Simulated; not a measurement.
# TlI: LDA, GGA and meta-GGA on one cell, part 2 of 2

How much do pressure and electronic structure of TlI hang on the functional? The cell is held and solved under LDA, PBEsol, r²SCAN. Some runs scale the volume too.

Several functionals; a database cell (COD).

### Step 10. r²SCAN, LAPW

File input.yaml:

```yaml
crystal:
  lattice:
    - [4.198, 0.0, 0.0]
    - [0.0, 4.198, 0.0]
    - [0.0, 0.0, 4.198]
  atoms:
    - { symbol: Tl, position: [0.0, 0.0, 0.0] }
    - { symbol: I, position: [0.5, 0.5, 0.5] }
kpoints:
  mp_grid: { grid: [6, 6, 6] }
  band_path:
    path:
      - [0.0, 0.0, 0.0]
      - [0.0, 0.5, 0.0]
      - [0.5, 0.5, 0.0]
      - [0.0, 0.0, 0.0]
      - [0.5, 0.5, 0.5]
      - [0.0, 0.5, 0.0]
      - [0.5, 0.5, 0.5]
      - [0.5, 0.5, 0.0]
    npoints: 5
scf:
  occupations: { method: fermi_dirac, width: 0.03 }
hamiltonian:
  xc: r2scan
  pseudopotentials: { kind: all_electron, lapw: { basis_error: 0.0005 } }
output:
  forces: true
  stress: true
  eigenvalues: true
```

Launch:

```sh
$ dft run input.yaml --threads 1 --pin off --max-ram 2048MiB --backend cpu --events-out ev --progress --plain --runs-dir out
```

What it wrote (excerpt; [...] marks lines left out):

```text
LAPW: plane waves up to 6.041 Å⁻¹, error target 5.0e-4 eV per atom; small_component_spin mean_spin; I in spheres of 1.745 Å, 25 of its electrons in bands, Dirac shells []; Tl in spheres of 1.891 Å, 35 of its electrons in bands, Dirac shells []
[...]
Pseudopotentials: kind: all_electron
Pseudopotential: Tl, LAPW, valence charge 35, Koelling and Harmon's equation, gaussian nucleus
Pseudopotential: I, LAPW, valence charge 25, Koelling and Harmon's equation, gaussian nucleus
Functional definition: r2SCAN
[...]
Crystal: 2 atoms, lattice volume = 73.982 Å³
Basis set: ecut = 139.0418024712797 eV, 257 PW (Γ), exchange–correlation at level 3
Bands: 36, of which v1, the nominal top of the filled ones, is band 30 counted from 1 (29 counted from 0)
Symmetry: 48 space group operations
Space group: Pm-3m (ITA 221), of the structure as read, at distance tolerance 4.2e-5 Å
k-points: 20 of 216
[...]
the basis was enlarged: its passes take 1.4 MiB over the memory plan, 1 of 1 planned eigensolver slots
[...]
SCF iter   9: F=-744510.934439 eV  HF=-744510.934439 eV  |F-HF|=2.44e-9  |Δ(HF+E_count)|=   2.20e-8  Δρ=1.87e-6  dr2=3.76e-9  dr2_τ=4.01e-8  ethr=1.09e-10  ⟨swp⟩=2.4  Hψ=2147  notcnv=0
[...]
NSCF: frozen V_eff on 36 k-points
SCF converged after 9 iterations
Free energy (F): -744510.934439 eV
[...]
E sigma→0 (E₀):  -744510.934439 eV
Fermi energy:    9.854013 eV
[...]
--- Forces (eV/Å), atoms counted from 1 ---
  atom   1  Tl    -0.00000000    -0.00000000     0.00000000
  atom   2  I     -0.00000000    -0.00000000    -0.00000000
[...]
--- Stress (GPa, compression-positive) ---
        0.732268       0.000000      -0.000000
        0.000000       0.732268       0.000000
       -0.000000       0.000000       0.732268
  P = ⅓ Tr σ = 0.7323 GPa (7.323 kbar)
--- Band table (eV; the first three rows and the last of 20) ---
[...]
```

It took 11 s on 1 thread of Intel Xeon Platinum 8488C (Sapphire Rapids), shared host; peak memory 0.44 GiB.

Read from it: pressure 0.73 GPa; gap 1.96 eV.

### Step 11. r²SCAN, PAW

input.yaml, as its differences from that of step 10:

```diff
@@ -25,3 +25,3 @@
   xc: r2scan
-  pseudopotentials: { kind: all_electron, lapw: { basis_error: 0.0005 } }
+  pseudopotentials: { kind: paw }
 output:
@@ -30 +30,6 @@
   eigenvalues: true
+  efg: { contact_densities: true }
+  write_density: true
+  write_potential: true
+  elf: true
+  volumetric_format: npy
```

Launch:

```sh
$ dft run input.yaml --threads 1 --pin off --max-ram 2048MiB --backend cpu --events-out ev --progress --plain --runs-dir out
```

What it wrote:

```text
I, Tl: output.efg is read without spin–orbit coupling, which moves field gradients at and beside such atoms by some per cent and up to a factor of two; PAW files take it under magnetization.noncollinear and magnetization.spin_orbit
Engine: dft
[... 1 set-up line as earlier in the session ...]
Pseudopotential: Tl, paw, valence charge 13, recommended cutoff 500 eV (meta_gga)
Pseudopotential: I, paw, valence charge 17, recommended cutoff 500 eV (meta_gga)
[... 1 set-up line as earlier in the session ...]
  parameter k0 = 0.174
  parameter k1 = 0.065
  parameter a1 = 4.9479
  exchange = r2scan_x(k0 = k0, k1 = k1, a1 = a1)
  correlation = r2scan_c
Crystal: 2 atoms, lattice volume = 73.982 Å³
Basis set: ecut = 500 eV, 1863 PW (Γ), exchange–correlation on 128×128×128 points (64 copies of the dense FFT grid, shifted against one another)
Bands: 19, of which v1, the nominal top of the filled ones, is band 15 counted from 1 (14 counted from 0)
[... 2 set-up lines as earlier in the session ...]
k-points: 20 of 216
Non-local potential: Tl, projectors of the file, l = 0: 2, l = 1: 2, l = 2: 2, l = 3: 1
Non-local potential: I, projectors of the file, l = 0: 2, l = 1: 2, l = 2: 2, l = 3: 2
PAW form: soft (Blöchl's): semilocal exchange-correlation on the pseudo side does not see the compensation charge
PAW frozen core: Tl, regenerated for the run's functional (the file was generated under x = pbe(κ = 0.804, μ = 0.2195149727645171), c = pbe(β = 0.06672455060314922))
PAW frozen core: I, regenerated for the run's functional (the file was generated under x = pbe(κ = 0.804, μ = 0.2195149727645171), c = pbe(β = 0.06672455060314922))
PAW one-centre angular grid: Tl, 590 points (default); XC on 160 Gauss nodes
PAW one-centre angular grid: I, 590 points (default); XC on 160 Gauss nodes
Initial density: superposition of atomic densities (neutral atoms: chi_scale 0, normalization atom), corrected by the library's trained network
Initial wavefunctions: pseudopotential atomic-orbital guess
Functional: x = r2scan, c = r2scan; τ floored in thin density (d = 2e-4 eV/Å³)
SCF iter   1: F=—  HF=-18988.080819 eV  |F-HF|=—  |Δ(HF+E_count)|=         —  Δρ=5.59e-3  dr2=2.01e-2  dr2_τ=2.90e-3  ethr=1.77e-3  ⟨swp⟩=6.8  Hψ=2053  notcnv=0
preconditioner: auto → Resta (q_TF=auto, 2.347 Å⁻¹)  ε∞=3.2  [insulator: Δε(μ)=1.957 eV  Ē_g=13.021 eV  σ=0.030 eV  W_gap=1.00  n_scr=18 (ndim 8)  ℏωp=19.3 eV  f_vac=0.000  D(μ)=0.00/eV (n_scr^D=0)  ε∞_Penn≈3.2]
SCF iter   2: F=—  HF=-18988.074450 eV  |F-HF|=—  |Δ(HF+E_count)|=   6.37e-3  Δρ=1.91e-3  dr2=2.58e-3  dr2_τ=3.67e-4  ethr=6.70e-5  ⟨swp⟩=2.7  Hψ=822  notcnv=0
SCF iter   3: F=—  HF=-18988.074123 eV  |F-HF|=—  |Δ(HF+E_count)|=   3.28e-4  Δρ=4.35e-4  dr2=1.96e-4  dr2_τ=5.71e-6  ethr=8.60e-6  ⟨swp⟩=2.5  Hψ=674  notcnv=0
SCF iter   4: F=—  HF=-18988.074218 eV  |F-HF|=—  |Δ(HF+E_count)|=   9.58e-5  Δρ=1.18e-4  dr2=1.05e-5  dr2_τ=5.73e-7  ethr=6.54e-7  ⟨swp⟩=2.0  Hψ=581  notcnv=0
SCF iter   5: F=—  HF=-18988.074224 eV  |F-HF|=—  |Δ(HF+E_count)|=   5.76e-6  Δρ=3.72e-5  dr2=9.36e-7  dr2_τ=3.86e-8  ethr=3.50e-8  ⟨swp⟩=2.0  Hψ=680  notcnv=0
SCF iter   6: F=-18988.074225 eV  HF=-18988.074225 eV  |F-HF|=2.45e-8  |Δ(HF+E_count)|=   8.23e-7  Δρ=7.69e-6  dr2=3.48e-8  dr2_τ=3.09e-9  ethr=3.33e-10  ⟨swp⟩=10.9  Hψ=2943  notcnv=0
SCF 1 converged in 6 iterations: F = -18988.074225 eV  dr2 = 3.48e-8
NSCF: frozen V_eff on 36 k-points
SCF converged after 6 iterations
Free energy (F): -18988.074225 eV
Harris-Foulkes:  -18988.074225 eV  (|F-HF|=2.45e-8)
Internal energy: -18988.074225 eV  (E = F + TS)
E sigma→0 (E₀):  -18988.074225 eV
Fermi energy:    6.960131 eV
--- Per-component energies (eV) ---
  E_band       = -413.480264
  E_kinetic    = 520.987405
  E_local      = -2883.496101  (includes V_loc(G=0)·N_el)
  E_nonlocal   = 227.464918
  E_hartree    = 1350.742975
  E_xc         = -340.304516
  E_vxc        = -296.989236  (∫ρ·V_xc dr)
  E_paw        = -15027.978563  (= ΣΔE_a)
  E_vpaw       = -703.139741  (= ΣTr[D̂ρ^β])
  E_aug_tail   = -0.000008  (compensation charges beyond the density's cutoff)
  E_vtau       = 20.212287  (kinetic-family band-sum trace: ∫τ·v_τ [+ j·A + Jᵃ·Aᵃ] dr)
  E_ewald      = -2836.603149
  E_core_change = 1.112814  (= ΣΔE_core)
  E_smearing   = -0.000000  (= −TS)
  E_closure    = -0.000000  (closes the sum)
  Σ components = -18988.074225   (vs F -18988.074225, Δ=0.00e0)
--- Forces (eV/Å), atoms counted from 1 ---
  atom   1  Tl    -0.00000000     0.00000000     0.00000000
  atom   2  I      0.00000000    -0.00000000     0.00000000
  max |Σ_I F_I| component: 1.66e-29 eV/Å
--- Stress (GPa, compression-positive) ---
        0.732818      -0.000000       0.000000
        0.000000       0.732818       0.000000
        0.000000       0.000000       0.732818
  P = ⅓ Tr σ = 0.7328 GPa (7.328 kbar)
--- PAW observables at the nuclei: V_zz in 10²¹ V/m², potentials from the cell's mean, atoms counted from 1 ---
  atom   1  Tl V_zz =    -0.000000   η = 0.0000   by run symmetry: forbidden
            electrostatic potential = -17131.240087 V   contact ρ = 15277510.057103 e/Å³
  atom   2  I  V_zz =    -0.000000   η = 0.0000   by run symmetry: forbidden
            electrostatic potential = -8889.372500 V   contact ρ = 1602957.182139 e/Å³
--- Band table (eV; the first three rows and the last of 20) ---
  k-point 0: bands = ["-38.5959", "-38.5959", "-38.5959", "-38.5950", "-38.5950", "-6.1666", "-4.7415", "-4.7415", "-4.6299", "-4.6299", "-4.6299", "1.5509", "4.9404", "4.9404", "4.9404", "12.2345", "12.2345", "12.9235", "12.9235"]
  k-point 1: bands = ["-38.5960", "-38.5960", "-38.5959", "-38.5950", "-38.5948", "-6.0811", "-4.7400", "-4.7203", "-4.6396", "-4.6396", "-4.6291", "1.2326", "5.0466", "5.0739", "5.0739", "11.1658", "12.4004", "12.4420", "12.4420"]
  k-point 2: bands = ["-38.5960", "-38.5960", "-38.5959", "-38.5950", "-38.5944", "-5.8948", "-4.7371", "-4.6786", "-4.6589", "-4.6589", "-4.6275", "0.6096", "5.3732", "5.3732", "5.4818", "9.2832", "11.5358", "11.5358", "12.8467"]
  k-point 19: bands = ["-38.5962", "-38.5962", "-38.5962", "-38.5938", "-38.5938", "-5.3210", "-4.7145", "-4.7145", "-4.7145", "-4.5970", "-4.5970", "2.5394", "4.1201", "4.1201", "4.1201", "7.9254", "7.9254", "7.9254", "19.6686"]
```

Wall time 8.3 s (1 thread of Intel Xeon Platinum 8488C (Sapphire Rapids), shared host); peak memory 0.58 GiB.

Result: pressure 0.73 GPa; gap 1.96 eV.

### Step 12. r²SCAN, LAPW, volume × 0.96

File input.yaml:

```yaml
crystal:
  lattice:
    - [4.1412633152, 0.0, 0.0]
    - [0.0, 4.1412633152, 0.0]
    - [0.0, 0.0, 4.1412633152]
  atoms:
    - { symbol: Tl, position: [0.0, 0.0, 0.0] }
    - { symbol: I, position: [0.5, 0.5, 0.5] }
kpoints:
  mp_grid: { grid: [6, 6, 6] }
scf:
  occupations: { method: fermi_dirac, width: 0.03 }
hamiltonian:
  xc: r2scan
  pseudopotentials: { kind: all_electron, lapw: { basis_error: 0.0005 } }
output:
  forces: true
  stress: true
  eigenvalues: true
```

Launch:

```sh
$ dft run input.yaml --threads 1 --pin off --max-ram 2048MiB --backend cpu --events-out ev --progress --plain --runs-dir out
```

What it wrote (excerpt; [...] marks lines left out):

```text
LAPW: plane waves up to 6.155 Å⁻¹, error target 5.0e-4 eV per atom; small_component_spin mean_spin; I in spheres of 1.723 Å, 25 of its electrons in bands, Dirac shells []; Tl in spheres of 1.863 Å, 35 of its electrons in bands, Dirac shells []
[...]
[... 4 set-up lines as earlier in the session ...]
[...]
Crystal: 2 atoms, lattice volume = 71.023 Å³
Basis set: ecut = 144.3444599690017 eV, 257 PW (Γ), exchange–correlation at level 3
Bands: 36, of which v1, the nominal top of the filled ones, is band 30 counted from 1 (29 counted from 0)
[... 1 set-up line as earlier in the session ...]
Space group: Pm-3m (ITA 221), of the structure as read, at distance tolerance 4.1e-5 Å
k-points: 20 of 216
[...]
SCF iter   1: F=—  HF=-744511.023512 eV  |F-HF|=—  |Δ(HF+E_count)|=         —  Δρ=1.21e-2  dr2=3.33e-1  dr2_τ=3.88e-1  ethr=5.56e-4  ⟨swp⟩=2.6  Hψ=4424  notcnv=0
[...]
the basis was enlarged: its passes take 1.4 MiB over the memory plan, 1 of 1 planned eigensolver slots
[...]
SCF iter   9: F=-744510.911456 eV  HF=-744510.911456 eV  |F-HF|=2.10e-9  |Δ(HF+E_count)|=   1.87e-8  Δρ=1.82e-6  dr2=3.35e-9  dr2_τ=4.21e-8  ethr=9.65e-11  ⟨swp⟩=2.0  Hψ=2141  notcnv=0
[...]
SCF converged after 9 iterations
Free energy (F): -744510.911456 eV
[...]
E sigma→0 (E₀):  -744510.911456 eV
Fermi energy:    10.470017 eV
[...]
--- Forces (eV/Å), atoms counted from 1 ---
  atom   1  Tl    -0.00000000     0.00000000     0.00000000
  atom   2  I      0.00000000     0.00000000     0.00000000
[...]
--- Stress (GPa, compression-positive) ---
        1.798684       0.000000       0.000000
        0.000000       1.798684       0.000000
        0.000000       0.000000       1.798684
  P = ⅓ Tr σ = 1.7987 GPa (17.987 kbar)
--- Band table (eV; the first three rows and the last of 20) ---
[...]
```

It took 8.4 s on 1 thread of Intel Xeon Platinum 8488C (Sapphire Rapids), shared host; peak memory 0.43 GiB.

This run gives: pressure 1.80 GPa; gap on the k mesh 1.81 eV.

### Step 13. r²SCAN, PAW, volume × 0.96

input.yaml, as its differences from that of step 12:

```diff
@@ -14,3 +14,3 @@
   xc: r2scan
-  pseudopotentials: { kind: all_electron, lapw: { basis_error: 0.0005 } }
+  pseudopotentials: { kind: paw }
 output:
@@ -19 +19,2 @@
   eigenvalues: true
+  efg: { contact_densities: true }
```

Launch:

```sh
$ dft run input.yaml --threads 1 --pin off --max-ram 2048MiB --backend cpu --events-out ev --progress --plain --runs-dir out
```

What it wrote (excerpt; [...] marks lines left out):

```text
I, Tl: output.efg is read without spin–orbit coupling, which moves field gradients at and beside such atoms by some per cent and up to a factor of two; PAW files take it under magnetization.noncollinear and magnetization.spin_orbit
[...]
[... 4 set-up lines as earlier in the session ...]
[...]
Crystal: 2 atoms, lattice volume = 71.023 Å³
Basis set: ecut = 500 eV, 1839 PW (Γ), exchange–correlation on 128×128×128 points (64 copies of the dense FFT grid, shifted against one another)
Bands: 19, of which v1, the nominal top of the filled ones, is band 15 counted from 1 (14 counted from 0)
[... 2 set-up lines as earlier in the session ...]
[...]
  atom   1  Tl    -0.00000000     0.00000000     0.00000000
  atom   2  I      0.00000000    -0.00000000     0.00000000
[...]
--- Stress (GPa, compression-positive) ---
        1.799415       0.000000       0.000000
        0.000000       1.799415       0.000000
        0.000000       0.000000       1.799415
  P = ⅓ Tr σ = 1.7994 GPa (17.994 kbar)
--- PAW observables at the nuclei: V_zz in 10²¹ V/m², potentials from the cell's mean, atoms counted from 1 ---
  atom   1  Tl V_zz =    -0.000000   η = 0.0000   by run symmetry: forbidden
            electrostatic potential = -17131.904040 V   contact ρ = 15277511.633463 e/Å³
  atom   2  I  V_zz =    +0.000000   η = 0.0000   by run symmetry: forbidden
            electrostatic potential = -8889.945728 V   contact ρ = 1602957.960419 e/Å³
--- Band table (eV; the first three rows and the last of 20) ---
  k-point 0: bands = ["-38.1552", "-38.1552", "-38.1552", "-38.1543", "-38.1543", "-5.8262", "-4.2237", "-4.2237", "-4.0979", "-4.0979", "-4.0979", "2.0978", "5.3769", "5.3769", "5.3769", "12.7056", "12.7056", "13.6564", "13.6564"]
[...]
```

It took 5.3 s on 1 thread of Intel Xeon Platinum 8488C (Sapphire Rapids), shared host; peak memory 0.57 GiB.

This run gives: pressure 1.80 GPa; gap on the k mesh 1.81 eV.

### Step 14. Functionals side by side

| run | pressure (GPa) | gap on the k mesh (eV) | SCF cycles, by the record's count |
| --- | --- | --- | --- |
| LDA, LAPW | -2.13 | 1.47 | 9 |
| LDA, PAW | -2.14 | 1.47 | 6 |
| LDA, LAPW, volume × 1.04 | -2.70 | 1.59 | 9 |
| LDA, PAW, volume × 1.04 | -2.71 | 1.59 | 6 |
| PBEsol, LAPW | -0.89 | 1.52 | 8 |
| PBEsol, PAW | -0.89 | 1.52 | 7 |
| PBEsol, LAPW, volume × 1.04 | -1.53 | 1.65 | 9 |
| PBEsol, PAW, volume × 1.04 | -1.53 | 1.65 | 6 |
| r²SCAN, LAPW | 0.73 | 1.96 | 9 |
| r²SCAN, PAW | 0.73 | 1.96 | 6 |
| r²SCAN, LAPW, volume × 0.96 | 1.80 | 1.81 | 9 |
| r²SCAN, PAW, volume × 0.96 | 1.80 | 1.81 | 6 |

Highest filled and lowest empty level at the labelled points (eV from each run's valence-band top):

```tsv
point	LDA top	LDA bottom	PBEsol top	PBEsol bottom	r²SCAN top	r²SCAN bottom
Γ	-1.00	5.69	-1.02	5.66	-1.02	6.27
X	-0.10	1.71	-0.08	1.78	-0.06	2.36
M	-0.22	4.62	-0.24	4.69	-0.27	5.17
Γ	-1.00	5.69	-1.02	5.66	-1.02	6.27
R	-1.78	1.47	-1.81	1.52	-1.84	1.96
X	-0.10	1.71	-0.08	1.78	-0.06	2.36
R	-1.78	1.47	-1.81	1.52	-1.84	1.96
M	-0.22	4.62	-0.24	4.69	-0.27	5.17
```

### Step 15. Outcome

What follows sums up all 2 parts.

| quantity | value |
| --- | --- |
| pressure, LDA (LAPW) | -2.13 GPa |
| pressure, PBEsol (LAPW) | -0.89 GPa |
| pressure, r²SCAN (LAPW) | 0.73 GPa |
| pressure, LDA, LAPW, volume × 1.04 | -2.70 GPa |
| pressure, PBEsol, LAPW, volume × 1.04 | -1.53 GPa |
| pressure, r²SCAN, LAPW, volume × 0.96 | 1.80 GPa |
| gap, LDA | 1.47 eV |
| gap, PBEsol | 1.52 eV |
| gap, r²SCAN | 1.96 eV |

**Reading.** At the same cell the pressure rises in the order LDA (-2.1 GPa) < PBEsol (-0.9 GPa) < r²SCAN (0.7 GPa) (LAPW): the lower it is, the smaller the cell that the functional wants. Gaps: LDA 1.47, PBEsol 1.52, r²SCAN 1.96 eV. These are Kohn-Sham gaps without spin-orbit coupling, though the cell holds Tl, where it can shift gaps by tenths of an eV. Over the pairs set side by side here (LDA, LDA, PBEsol, PBEsol, r²SCAN, r²SCAN), PAW stays within 0.01 GPa of LAPW. Spin-orbit coupling is left out, though the cell holds Tl; in elements this heavy it can shift bands and gaps by tenths of an eV.
